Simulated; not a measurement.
# MgSnO2: one candidate of a structure search, part 2 of 2

The task: take a trial cell of MgSnO2 to zero force and stress.

DFT PBE, scalar-relativistic, plane waves, PAW. Earlier steps stand in the parts before.

## (4) Full relaxation

The end of the coarse run is made exact in the group found at a tolerance of 0.06 Å and reduced to its primitive cell.

File input.yaml:

```yaml
crystal:
  lattice:
    - [2.8818277136, 0.0, 0.0]
    - [0.0, 2.8818277136, 0.0]
    - [0.0, 0.0, 6.0235803228]
  atoms:
    - { symbol: Mg, position: [0.0, 0.0, 0.0] }
    - { symbol: Sn, position: [0.0, 0.0, 0.5] }
    - { symbol: O, position: [0.5, 0.5, 0.2097732489] }
    - { symbol: O, position: [0.5, 0.5, 0.7902267511] }
basis:
  ecutwfc: 420
kpoints:
  mp_grid: { grid: [16, 16, 8] }
hamiltonian:
  xc: pbe
scf:
  occupations: { method: gaussian, width: 0.1 }
output:
  forces: true
  stress: true
  eigenvalues: true
  write_density: true
  write_potential: true
  elf: true
  volumetric_format: npy
relax:
  adjacent_minimum: "off"
  f_tol: 0.01
  max_steps: 80
  cell: { stress_tol: 0.05 }
```

Started as:

```
> dft run input.yaml --threads 1 --pin off --max-ram 2560MiB --backend cpu --events-out ev --progress --plain --runs-dir out
```

The log of the run:

```text
Warning: RAYON_NUM_THREADS=1 ignored (pool sized by the plan → 1); use --threads N
Engine: dft, x86_64-unknown-linux-gnu
Pseudopotentials: kind: paw
Pseudopotential: Mg, paw, valence charge 10, recommended cutoff 420 eV (normal), Mg.paw
Pseudopotential: Sn, paw, valence charge 14, recommended cutoff 420 eV (normal), Sn.paw
Pseudopotential: O, paw, valence charge 6, recommended cutoff 420 eV (normal), O.paw
Functional definition: PBE
  parameter kappa = 0.804
  parameter beta = 0.06672455060314922
  exchange = pbe_x(kappa = kappa, mu = beta*pi^2/3)
  correlation = pbe_c(beta = beta)
Crystal: 4 atoms, lattice volume = 50.025 Å³
Basis set: ecut = 420 eV, 961 PW (Γ), exchange–correlation on 40×40×90 points (8 copies of the dense FFT grid, shifted against one another)
Bands: 22, of which v1, the nominal top of the filled ones, is band 18 counted from 1 (17 counted from 0)
Symmetry: 16 space group operations
Space group: P4/mmm (ITA 123), of the structure as read, at distance tolerance 3.7e-5 Å
k-points: 225 of 2048
Non-local potential: Mg, projectors of the file, l = 0: 3, l = 1: 2, l = 2: 1
Non-local potential: Sn, projectors of the file, l = 0: 2, l = 1: 2, l = 2: 2, l = 3: 2
Non-local potential: O, projectors of the file, l = 0: 2, l = 1: 2, l = 2: 1
PAW form: soft (Blöchl's): semilocal exchange-correlation on the pseudo side does not see the compensation charge
PAW one-centre angular grid: Mg, 110 points (default); XC on 64 Gauss nodes
PAW one-centre angular grid: Sn, 590 points (default); XC on 64 Gauss nodes
PAW one-centre angular grid: O, 110 points (default); XC on 64 Gauss nodes
Initial density: superposition of atomic densities (neutral atoms: chi_scale 0, normalization atom), corrected by the library's trained network
Initial wavefunctions: pseudopotential atomic-orbital guess
Functional: x = pbe(κ = 0.804, μ = 0.2195149727645171), c = pbe(β = 0.06672455060314922)
SCF iter   1: F=—  HF=-9082.275886 eV  |F-HF|=—  |Δ(HF+E_count)|=         —  Δρ=3.28e-3  dr2=3.86e-3  ethr=1.77e-3  ⟨swp⟩=5.7  Hψ=22531  notcnv=0
preconditioner: auto → Kerker (q_TF=auto, 2.583 Å⁻¹)  [metal: Δε(μ)=0.063 eV  Ē_g=16.519 eV  σ=0.100 eV  W_gap=0.34  n_scr=16 (ndim 8)  ℏωp=27.8 eV  f_vac=0.000  D(μ)=0.18/eV (n_scr^D=0)]
SCF iter   2: F=—  HF=-9082.274631 eV  |F-HF|=—  |Δ(HF+E_count)|=   1.26e-3  Δρ=1.99e-3  dr2=1.49e-3  ethr=1.07e-5  ⟨swp⟩=2.8  Hψ=11389  notcnv=0
SCF iter   3: F=—  HF=-9082.274617 eV  |F-HF|=—  |Δ(HF+E_count)|=   1.42e-5  Δρ=3.74e-4  dr2=1.78e-4  ethr=4.14e-6  ⟨swp⟩=2.3  Hψ=8102  notcnv=0
SCF iter   4: F=—  HF=-9082.274562 eV  |F-HF|=—  |Δ(HF+E_count)|=   5.49e-5  Δρ=1.80e-4  dr2=6.67e-5  ethr=4.94e-7  ⟨swp⟩=2.0  Hψ=8534  notcnv=0
SCF iter   5: F=—  HF=-9082.274427 eV  |F-HF|=—  |Δ(HF+E_count)|=   1.35e-4  Δρ=5.63e-5  dr2=7.08e-6  ethr=1.85e-7  ⟨swp⟩=2.6  Hψ=7739  notcnv=0
SCF iter   6: F=—  HF=-9082.274425 eV  |F-HF|=—  |Δ(HF+E_count)|=   1.92e-6  Δρ=2.74e-5  dr2=6.30e-7  ethr=1.97e-8  ⟨swp⟩=2.0  Hψ=6182  notcnv=0
SCF iter   7: F=-9082.274425 eV  HF=-9082.274425 eV  |F-HF|=3.70e-8  |Δ(HF+E_count)|=   1.76e-7  Δρ=7.32e-6  dr2=5.02e-8  ethr=2.78e-10  ⟨swp⟩=6.9  Hψ=33548  notcnv=0
SCF 1 converged in 7 iterations: F = -9082.274425 eV  dr2 = 5.02e-8
relax step   1: F+E_penalty+E_count = -9082.27442491 eV  Δ(F+E_penalty+E_count) = +0.000e0 eV  max|allowed force component| = 2.041e-2 eV/Å  Δτ_max = 0.0000 Å  P = +0.186 GPa  Ω = 50.025 Å³  (7 SCF iters, dr2 threshold 1.00e-7 eV, accepted)
Crystal: 4 atoms, lattice volume = 50.065 Å³
Initial density: handed on by an earlier stage of this run
Initial wavefunctions: those handed on with the density
iter 1 solved again at ethr=8.27e-8 eV; its pass at ethr=3.10e-3 eV (dr2=2.98e-5 eV) is discarded
SCF iter   1: F=—  HF=-9082.274453 eV  |F-HF|=—  |Δ(HF+E_count)|=         —  Δρ=4.48e-4  dr2=4.72e-5  ethr=8.27e-8  ⟨swp⟩=3.0  Hψ=28084  notcnv=0
preconditioner: auto → Kerker (q_TF=auto, 2.582 Å⁻¹)  [metal: Δε(μ)=0.066 eV  Ē_g=16.506 eV  σ=0.100 eV  W_gap=0.35  n_scr=16 (ndim 8)  ℏωp=27.8 eV  f_vac=0.000  D(μ)=0.17/eV (n_scr^D=0)]
SCF iter   2: F=—  HF=-9082.274331 eV  |F-HF|=—  |Δ(HF+E_count)|=   1.22e-4  Δρ=2.54e-4  dr2=1.88e-5  ethr=8.27e-8  ⟨swp⟩=1.0  Hψ=4950  notcnv=0
SCF iter   3: F=—  HF=-9082.274328 eV  |F-HF|=—  |Δ(HF+E_count)|=   2.47e-6  Δρ=4.11e-5  dr2=7.19e-7  ethr=5.22e-8  ⟨swp⟩=2.5  Hψ=7467  notcnv=0
iter 4 did not close the SCF: its close was put off for the readings that it lacked (scf_convergence_deferred on its scf_iter line)
SCF iter   4: F=-9082.274328 eV  HF=-9082.274328 eV  |F-HF|=1.38e-8  |Δ(HF+E_count)|=   8.58e-8  Δρ=6.87e-6  dr2=3.49e-8  ethr=2.00e-9  ⟨swp⟩=2.1  Hψ=6885  notcnv=0
iter 5 did not close the SCF: its close was put off for the readings that it lacked (scf_convergence_deferred on its scf_iter line)
SCF iter   5: F=-9082.274328 eV  HF=-9082.274328 eV  |F-HF|=4.20e-9  |Δ(HF+E_count)|=   4.98e-9  Δρ=2.86e-6  dr2=8.30e-9  ethr=9.70e-11  ⟨swp⟩=2.5  Hψ=8677  notcnv=0
SCF iter   6: F=-9082.274328 eV  HF=-9082.274328 eV  |F-HF|=8.33e-10  |Δ(HF+E_count)|=  7.79e-10  Δρ=9.79e-7  dr2=1.24e-9  ethr=2.31e-11  ⟨swp⟩=5.5  Hψ=28924  notcnv=0
SCF 2 converged in 6 iterations: F = -9082.274328 eV  dr2 = 1.24e-9
relax step   2: F+E_penalty+E_count = -9082.27432827 eV  Δ(F+E_penalty+E_count) = +9.664e-5 eV  max|allowed force component| = 1.879e-2 eV/Å  Δτ_max = 0.0024 Å  P = +0.143 GPa  Ω = 50.065 Å³  energy of the carried Pulay correction = -1.309e-4 eV  (6 SCF iters, dr2 threshold 2.75e-7 eV, accepted)
Crystal: 4 atoms, lattice volume = 50.097 Å³
iter 1 solved again at ethr=1.32e-8 eV; its pass at ethr=3.10e-3 eV (dr2=4.74e-6 eV) is discarded
SCF iter   1: F=—  HF=-9082.274511 eV  |F-HF|=—  |Δ(HF+E_count)|=         —  Δρ=1.75e-4  dr2=6.61e-6  ethr=1.32e-8  ⟨swp⟩=3.0  Hψ=28307  notcnv=0
preconditioner: auto → Kerker (q_TF=auto, 2.582 Å⁻¹)  [metal: Δε(μ)=0.067 eV  Ē_g=16.502 eV  σ=0.100 eV  W_gap=0.36  n_scr=16 (ndim 8)  ℏωp=27.8 eV  f_vac=0.000  D(μ)=0.18/eV (n_scr^D=0)]
SCF iter   2: F=—  HF=-9082.274393 eV  |F-HF|=—  |Δ(HF+E_count)|=   1.18e-4  Δρ=9.92e-5  dr2=2.74e-6  ethr=1.32e-8  ⟨swp⟩=1.1  Hψ=5201  notcnv=0
iter 3 did not close the SCF: its close was put off for the readings that it lacked (scf_convergence_deferred on its scf_iter line)
SCF iter   3: F=-9082.274393 eV  HF=-9082.274393 eV  |F-HF|=7.81e-8  |Δ(HF+E_count)|=   1.97e-7  Δρ=1.59e-5  dr2=1.53e-7  ethr=7.61e-9  ⟨swp⟩=2.7  Hψ=7859  notcnv=0
iter 4 did not close the SCF: its close was put off for the readings that it lacked (scf_convergence_deferred on its scf_iter line)
SCF iter   4: F=-9082.274393 eV  HF=-9082.274393 eV  |F-HF|=1.31e-8  |Δ(HF+E_count)|=   9.12e-9  Δρ=3.80e-6  dr2=1.66e-8  ethr=4.26e-10  ⟨swp⟩=2.3  Hψ=6952  notcnv=0
iter 5 did not close the SCF: its close was put off for the readings that it lacked (scf_convergence_deferred on its scf_iter line)
SCF iter   5: F=-9082.274393 eV  HF=-9082.274393 eV  |F-HF|=3.99e-9  |Δ(HF+E_count)|=   3.52e-9  Δρ=1.48e-6  dr2=4.88e-9  ethr=4.61e-11  ⟨swp⟩=2.5  Hψ=7644  notcnv=0
SCF iter   6: F=-9082.274393 eV  HF=-9082.274393 eV  |F-HF|=3.93e-10  |Δ(HF+E_count)|=   1.20e-9  Δρ=5.73e-7  dr2=5.14e-10  ethr=1.35e-11  ⟨swp⟩=5.9  Hψ=27274  notcnv=0
SCF 3 converged in 6 iterations: F = -9082.274393 eV  dr2 = 5.14e-10
relax step   3: F+E_penalty+E_count = -9082.27439259 eV  Δ(F+E_penalty+E_count) = -6.432e-5 eV  max|allowed force component| = 6.411e-3 eV/Å  Δτ_max = 0.0002 Å  P = +0.048 GPa  Ω = 50.097 Å³  energy of the carried Pulay correction = -2.397e-4 eV  (6 SCF iters, dr2 threshold 4.00e-7 eV, accepted)
Crystal: 4 atoms, lattice volume = 50.115 Å³
iter 1 solved again at ethr=1.00e-9 eV; its pass at ethr=3.10e-3 eV (dr2=3.60e-7 eV) is discarded
SCF iter   1: F=—  HF=-9082.274457 eV  |F-HF|=—  |Δ(HF+E_count)|=         —  Δρ=3.32e-5  dr2=3.06e-7  ethr=1.00e-9  ⟨swp⟩=2.2  Hψ=25588  notcnv=0
preconditioner: auto → Kerker (q_TF=auto, 2.582 Å⁻¹)  [metal: Δε(μ)=0.067 eV  Ē_g=16.500 eV  σ=0.100 eV  W_gap=0.36  n_scr=16 (ndim 8)  ℏωp=27.8 eV  f_vac=0.000  D(μ)=0.18/eV (n_scr^D=0)]
SCF iter   2: F=—  HF=-9082.274339 eV  |F-HF|=—  |Δ(HF+E_count)|=   1.18e-4  Δρ=1.93e-5  dr2=1.29e-7  ethr=8.49e-10  ⟨swp⟩=2.0  Hψ=8614  notcnv=0
iter 3 did not close the SCF: its close was put off for the readings that it lacked (scf_convergence_deferred on its scf_iter line)
SCF iter   3: F=-9082.274339 eV  HF=-9082.274339 eV  |F-HF|=8.02e-9  |Δ(HF+E_count)|=   9.11e-9  Δρ=3.42e-6  dr2=1.22e-8  ethr=3.59e-10  ⟨swp⟩=2.0  Hψ=6266  notcnv=0
iter 4 did not close the SCF: its close was put off for the readings that it lacked (scf_convergence_deferred on its scf_iter line)
SCF iter   4: F=-9082.274339 eV  HF=-9082.274339 eV  |F-HF|=1.15e-9  |Δ(HF+E_count)|=   1.52e-9  Δρ=1.37e-6  dr2=1.72e-9  ethr=3.38e-11  ⟨swp⟩=2.1  Hψ=8553  notcnv=0
iter 5 did not close the SCF: its close was put off for the readings that it lacked (scf_convergence_deferred on its scf_iter line)
SCF iter   5: F=-9082.274339 eV  HF=-9082.274339 eV  |F-HF|=1.04e-10  |Δ(HF+E_count)|=  3.00e-10  Δρ=3.48e-7  dr2=1.47e-10  ethr=4.79e-12  ⟨swp⟩=2.5  Hψ=6910  notcnv=0
SCF iter   6: F=-9082.274339 eV  HF=-9082.274339 eV  |F-HF|=1.46e-11  |Δ(HF+E_count)|=  2.36e-11  Δρ=1.20e-7  dr2=2.13e-11  ethr=1.00e-12  ⟨swp⟩=5.0  Hψ=23552  notcnv=0
SCF 4 converged in 6 iterations: F = -9082.274339 eV  dr2 = 2.13e-11
relax step   4: F+E_penalty+E_count = -9082.27433866 eV  Δ(F+E_penalty+E_count) = +5.393e-5 eV  max|allowed force component| = 1.600e-3 eV/Å  Δτ_max = 0.0005 Å  P = +0.006 GPa  Ω = 50.115 Å³  energy of the carried Pulay correction = -3.008e-4 eV  (6 SCF iters, accepted)
Initial wavefunctions: pseudopotential atomic-orbital guess (no wavefunctions were taken with the density)
iter 1 solved again at ethr=9.66e-8 eV; its pass at ethr=3.10e-3 eV (dr2=3.48e-5 eV) is discarded
SCF iter   1: F=—  HF=-9082.274788 eV  |F-HF|=—  |Δ(HF+E_count)|=         —  Δρ=1.73e-5  dr2=2.59e-8  ethr=9.66e-8  ⟨swp⟩=3.0  Hψ=36563  notcnv=0
SCF iter   2: F=—  HF=-9082.274669 eV  |F-HF|=—  |Δ(HF+E_count)|=   1.19e-4  Δρ=9.20e-6  dr2=5.56e-9  ethr=7.19e-11  ⟨swp⟩=2.7  Hψ=9989  notcnv=0
SCF iter   3: F=—  HF=-9082.274669 eV  |F-HF|=—  |Δ(HF+E_count)|=   1.75e-8  Δρ=2.48e-6  dr2=6.00e-10  ethr=1.55e-11  ⟨swp⟩=2.0  Hψ=6977  notcnv=0
iter 4 did not close the SCF: its close was put off for the readings that it lacked (scf_convergence_deferred on its scf_iter line)
SCF iter   4: F=-9082.274669 eV  HF=-9082.274669 eV  |F-HF|=1.46e-11  |Δ(HF+E_count)|=   1.41e-9  Δρ=2.42e-7  dr2=2.28e-11  ethr=1.67e-12  ⟨swp⟩=2.3  Hψ=8011  notcnv=0
iter 5 did not close the SCF: its close was put off for the readings that it lacked (scf_convergence_deferred on its scf_iter line)
SCF iter   5: F=-9082.274669 eV  HF=-9082.274669 eV  |F-HF|=0.00e0  |Δ(HF+E_count)|=  1.82e-12  Δρ=7.46e-8  dr2=4.41e-12  ethr=1.00e-12  ⟨swp⟩=1.0  Hψ=4950  notcnv=0
iter 6 did not close the SCF: its close was put off for the readings that it lacked (scf_convergence_deferred on its scf_iter line)
SCF iter   6: F=-9082.274669 eV  HF=-9082.274669 eV  |F-HF|=3.64e-12  |Δ(HF+E_count)|=    0.00e0  Δρ=2.26e-8  dr2=3.24e-13  ethr=1.00e-12  ⟨swp⟩=1.0  Hψ=4950  notcnv=0
iter 7 did not close the SCF: its close was put off for the readings that it lacked (scf_convergence_deferred on its scf_iter line)
SCF iter   7: F=-9082.274669 eV  HF=-9082.274669 eV  |F-HF|=0.00e0  |Δ(HF+E_count)|=    0.00e0  Δρ=6.50e-9  dr2=4.32e-14  ethr=1.00e-12  ⟨swp⟩=1.0  Hψ=4950  notcnv=0
SCF iter   8: F=-9082.274669 eV  HF=-9082.274669 eV  |F-HF|=0.00e0  |Δ(HF+E_count)|=    0.00e0  Δρ=2.24e-9  dr2=7.87e-15  ethr=1.00e-12  ⟨swp⟩=3.1  Hψ=16851  notcnv=0
SCF 5 converged in 8 iterations: F = -9082.274669 eV  dr2 = 7.87e-15
relax step   5: F+E_penalty+E_count = -9082.27466884 eV  Δ(F+E_penalty+E_count) = -3.302e-4 eV  max|allowed force component| = 1.559e-3 eV/Å  Δτ_max = 0.0000 Å  P = +0.016 GPa  Ω = 50.115 Å³  stress off target by 2.25e-2 GPa  SCF on the basis re-selected at this cell (its energy is not comparable with the rows above)  (8 SCF iters)
basis re-selected at this cell: Δ(F+E_penalty+E_count) = -3.302e-4 eV, ΔP = +0.010 GPa vs the last step (what re-selecting the basis moved, of the pressure what is left beyond the Pulay correction that the steps carried, after the strain that the cell walked since its last selection, with what the two solves' SCF thresholds leave and, on support functions, any second-order correction that the steps lacked; it is no measure of the basis error at this ecutwfc). This SCF's stress stands 2.25e-2 GPa from its target on what of the cell is left free (relax.cell.stress_tol is 5.00e-2 GPa) and its largest allowed force component is 1.56e-3 eV/Å (relax.f_tol is 1.00e-2 eV/Å): within both
SCF converged after 8 iterations
Free energy (F): -9082.274669 eV
Harris-Foulkes:  -9082.274669 eV  (|F-HF|=0.00e0)
Internal energy: -9082.273789 eV  (E = F + TS)
E sigma→0 (E₀):  -9082.274229 eV
Entropy (-TS):   -0.000880 eV (-0.220 meV/atom)
Fermi energy:    10.881344 eV
--- Per-component energies (eV) ---
  E_band       = -351.295693
  E_kinetic    = 610.934404
  E_local      = -2521.613500  (includes V_loc(G=0)·N_el)
  E_nonlocal   = 158.000505
  E_hartree    = 1086.877604
  E_xc         = -561.923714
  E_vxc        = -324.979818  (∫ρ·V_xc dr)
  E_paw        = -4739.877515  (= ΣΔE_a)
  E_vpaw       = -447.397243  (= ΣTr[D̂ρ^β])
  E_aug_tail   = 0.004750  (compensation charges beyond the density's cutoff)
  E_ewald      = -3114.676323
  E_smearing   = -0.000880  (= −TS)
  E_closure    = -0.000000  (closes the sum)
  Σ components = -9082.274669   (vs F -9082.274669, Δ=0.00e0)
--- Forces (eV/Å), atoms counted from 1 ---
  atom   1  Mg    -0.00000000    -0.00000000     0.00000000
  atom   2  Sn    -0.00000000     0.00000000     0.00000000
  atom   3  O      0.00000000     0.00000000     0.00155949
  atom   4  O      0.00000000     0.00000000    -0.00155949
  max |Σ_I F_I| component: 8.67e-19 eV/Å
--- Stress (GPa, compression-positive) ---
        0.022540       0.000000       0.000000
        0.000000       0.022540       0.000000
        0.000000       0.000000       0.002432
  P = ⅓ Tr σ = 0.0158 GPa (0.158 kbar)
--- Band table (eV; the first three rows and the last of 225) ---
  k-point 0: bands = ["-64.7327", "-31.5081", "-31.4526", "-31.4526", "-11.3927", "-11.1020", "-10.7766", "-10.7766", "-10.7231", "-7.4572", "-6.5199", "1.0482", "7.6157", "8.1611", "8.8823", "8.8823", "9.4663", "9.4663", "12.6831", "15.0511", "19.3702", "19.3702"]
  k-point 1: bands = ["-64.7327", "-31.5082", "-31.4526", "-31.4526", "-11.3927", "-11.1018", "-10.7766", "-10.7766", "-10.7231", "-7.4310", "-6.5583", "1.1141", "7.0934", "8.6943", "8.9016", "8.9016", "9.4432", "9.4432", "12.4687", "15.3195", "19.3865", "19.3865"]
  k-point 2: bands = ["-64.7327", "-31.5082", "-31.4526", "-31.4526", "-11.3927", "-11.1013", "-10.7766", "-10.7766", "-10.7231", "-7.3566", "-6.6613", "1.2824", "6.4476", "8.9567", "8.9567", "9.3788", "9.3788", "9.4011", "11.9886", "15.9518", "19.3746", "19.4260"]
  k-point 224: bands = ["-64.7250", "-31.4976", "-31.4953", "-31.4953", "-11.1711", "-10.9585", "-10.9585", "-10.7761", "-10.5607", "-6.0033", "-5.4855", "6.1937", "6.1937", "6.5782", "6.5782", "7.7213", "8.5667", "9.0375", "11.8059", "11.8059", "12.7277", "19.1901"]
--- Relaxed structure (4 steps of the walk, 4 accepted, 1 SCFs on fresh bases) ---
  F+E_penalty+E_count = -9082.27466884 eV   max|allowed force component| = 1.559e-3 eV/Å   (the final SCF, on the basis selected at the relaxed cell)
  cell:  # Å, volume = 50.1154 Å³
    - [2.885500609798656, 0.0, 0.0]
    - [0.0, 2.885500609798656, 0.0]
    - [0.0, 0.0, 6.0190605565732564]
  atoms:
    - { symbol: Mg, position: [3.4328771320482637e-35, -3.100031630651949e-36, -1.1249561249121894e-21] }
    - { symbol: Sn, position: [-1.4880151827129356e-35, 1.0768530927527824e-36, 0.5] }
    - { symbol: O, position: [0.5, 0.5, 0.21028455163812673] }
    - { symbol: O, position: [0.5, 0.5, 0.7897154483618734] }
```

Wall time 35 s (1 thread of Intel Xeon 6975P-C (Granite Rapids), shared host); peak memory 0.55 GiB.

The steps of the relaxation:

| step | energy from step 1 (eV/cell) | largest force component (eV/Å) | pressure (GPa) | volume (Å³) |
| --- | --- | --- | --- | --- |
| 1 | 0.0000 | 0.0204 | 0.19 | 50.03 |
| 2 | 0.0001 | 0.0188 | 0.14 | 50.06 |
| 3 | 0.0000 | 0.0064 | 0.05 | 50.10 |
| 4 | 0.0001 | 0.0016 | 0.01 | 50.12 |
| 5 | -0.0002 | 0.0016 | 0.02 | 50.12 |

Step 1 is the start. Step 5 repeats the geometry before it on a plane-wave basis chosen anew for that cell, so its energy need not be comparable with the rows above.

|  | before | after | change |
| --- | --- | --- | --- |
| a (Å) | 2.882 | 2.886 | +0.1 % |
| b (Å) | 2.882 | 2.886 | +0.1 % |
| c (Å) | 6.024 | 6.019 | -0.1 % |
| volume (Å³/atom) | 12.51 | 12.53 | +0.2 % |
| shortest distance (Å) | 2.398 | 2.401 | +0.1 % |
| space group (0.01 Å) | P4/mmm | P4/mmm | same |

Forces and stress were held to the start's 16 operations: a distortion of lower symmetry was not tested.

Density in a lattice plane of the grid's cell (edges 2.89 and 6.02 Å, at 0.000 of the third edge), which holds Mg and Sn.

Ten even steps from ' ' (0.07 e/Å³) to '@' (31.42 e/Å³):
```
++--                  --
                        
                        
                        
                        
                        
                        
..                      
--::..              ..::
==--..              ..--
--::..              ..::
..                      
                        
                        
                        
                        
                        
                        
++--                  --
@@**..              ..**
```
Columns run along the first of these edges and rows up along the second, over one cell in 12 and 20 even steps from the bottom left corner. Atoms in the plane (fractional): Mg at (0.00, 1.00), Sn at (1.00, 0.50).

ELF in the same plane.

Ten even steps from ' ' (0.00) to '@' (0.40):
```
%%@@%%--  ..::..  --%%@@
@@##--  ..::::::..  --##
..    ..::::::::::..    
......::..........::....
==----::..........::----
##**++--::......::--++**
@@%%##**==--::--==**##%%
==++##%%**++++++**%%##++
    --##%%######%%##--  
    ::##%%%%##%%%%##::  
    --##%%######%%##--  
==++##%%**++++++**%%##++
@@%%##**==--::--==**##%%
##**++--::......::--++**
==----::..........::----
......::..........::....
..    ..::::::::::..    
@@##--  ..::::::..  --##
%%@@%%--  ..::..  --%%@@
==##@@==  ......  ==@@##
```
Columns run along the first of these edges and rows up along the second, over one cell in 12 and 20 even steps from the bottom left corner. Atoms in the plane (fractional): Mg at (0.00, 1.00), Sn at (1.00, 0.50).

Both are smooth fields of the valence electrons: close to the nuclei they are not physical.

Outside the cores ELF peaks at 0.83 in the shell around O, 0.6 Å from O.

## (5) Changing settings: ecutrho_ratio 6, n_extra_bands 2

File input.yaml:

```yaml
crystal:
  lattice:
    - [2.8855006098, 0.0, 0.0]
    - [0.0, 2.8855006098, 0.0]
    - [0.0, 0.0, 6.0190605566]
  atoms:
    - { symbol: Mg, position: [0.0, 0.0, 0.0] }
    - { symbol: Sn, position: [0.0, 0.0, 0.5] }
    - { symbol: O, position: [0.5, 0.5, 0.2102845516] }
    - { symbol: O, position: [0.5, 0.5, 0.7897154484] }
basis:
  ecutwfc: 420
  ecutrho_ratio: 6
kpoints:
  mp_grid: { grid: [16, 16, 8] }
hamiltonian:
  xc: pbe
scf:
  occupations: { method: gaussian, width: 0.1 }
  n_extra_bands: 2
output:
  forces: true
  eigenvalues: true
  stress: true
```

Started as:

```
> dft run input.yaml --threads 1 --pin off --max-ram 2560MiB --backend cpu --events-out ev --progress --plain --runs-dir out
```

The log of the run (excerpt; [...] marks lines left out):

```text
Warning: RAYON_NUM_THREADS=1 ignored (pool sized by the plan → 1); use --threads N
scf.n_extra_bands = 2 over 18 filled bands (N_el = 36.0): the run solves 20 bands
[...]
[... 5 set-up lines as earlier in the session ...]
[...]
Crystal: 4 atoms, lattice volume = 50.115 Å³
Basis set: ecut = 420 eV, 961 PW (Γ), exchange–correlation on 48×48×100 points (8 copies of the dense FFT grid, shifted against one another)
Bands: 20, of which v1, the nominal top of the filled ones, is band 18 counted from 1 (17 counted from 0)
[... 2 set-up lines as earlier in the session ...]
[...]
SCF converged after 7 iterations
Free energy (F): -9082.274671 eV
[...]
E sigma→0 (E₀):  -9082.274232 eV
Entropy (-TS):   -0.000880 eV (-0.220 meV/atom)
Fermi energy:    10.881383 eV
[...]
--- Forces (eV/Å), atoms counted from 1 ---
  atom   1  Mg     0.00000000     0.00000000     0.00000000
  atom   2  Sn     0.00000000     0.00000000     0.00000000
  atom   3  O      0.00000000     0.00000000     0.00154679
  atom   4  O      0.00000000     0.00000000    -0.00154679
[...]
--- Stress (GPa, compression-positive) ---
        0.022592       0.000000       0.000000
        0.000000       0.022592       0.000000
        0.000000       0.000000       0.002788
  P = ⅓ Tr σ = 0.0160 GPa (0.160 kbar)
--- Band table (eV; the first three rows and the last of 225) ---
  k-point 0: bands = ["-64.7333", "-31.5087", "-31.4532", "-31.4532", "-11.3926", "-11.1018", "-10.7764", "-10.7764", "-10.7230", "-7.4572", "-6.5199", "1.0482", "7.6157", "8.1611", "8.8823", "8.8823", "9.4663", "9.4663", "12.6832", "15.0510"]
[...]
```

It took 6 s on 1 thread of Intel Xeon 6975P-C (Granite Rapids), shared host; peak memory 0.5 GiB.

```csv
run,ending,energy change,pressure (GPa),gap (eV),force (eV/Å),cycles,time
step 4,converged,0,0.0,0.00,0.00,-,35 s
variant,converged,0.0 meV/atom,0.0,0.00,0.00,7,6 s
```

Changing the numerical grids and band count leaves the energy as it was (0.0 meV/atom).

## (6) Results

The summary covers parts 1 to 2. Changes of volume or cell count from the first structure of part 1.

| quantity | value |
| --- | --- |
| symmetry at the end (tolerance 0.05 Å) | space group P4/mmm (No. 123) |
| conventional cell | a = 2.886 Å, b = 2.886 Å, c = 6.019 Å, α = 90.00°, β = 90.00°, γ = 90.00° |
| volume | 12.53 Å³/atom |
| energy over the elements (uncorrected; H, N, O, F and Cl as molecules), grey Sn | -1.08 eV/atom |
| gap on the mesh | none (metal) |

The space group P4/mmm (No. 123) is kept, and the volume per atom shrinks by 14.2 % from the first guess. It lies below the elements, which doesn't yet make it stable: competing phases were not computed in this session. No finished test with a distortion of lower symmetry is shown, so the end may be a saddle point.
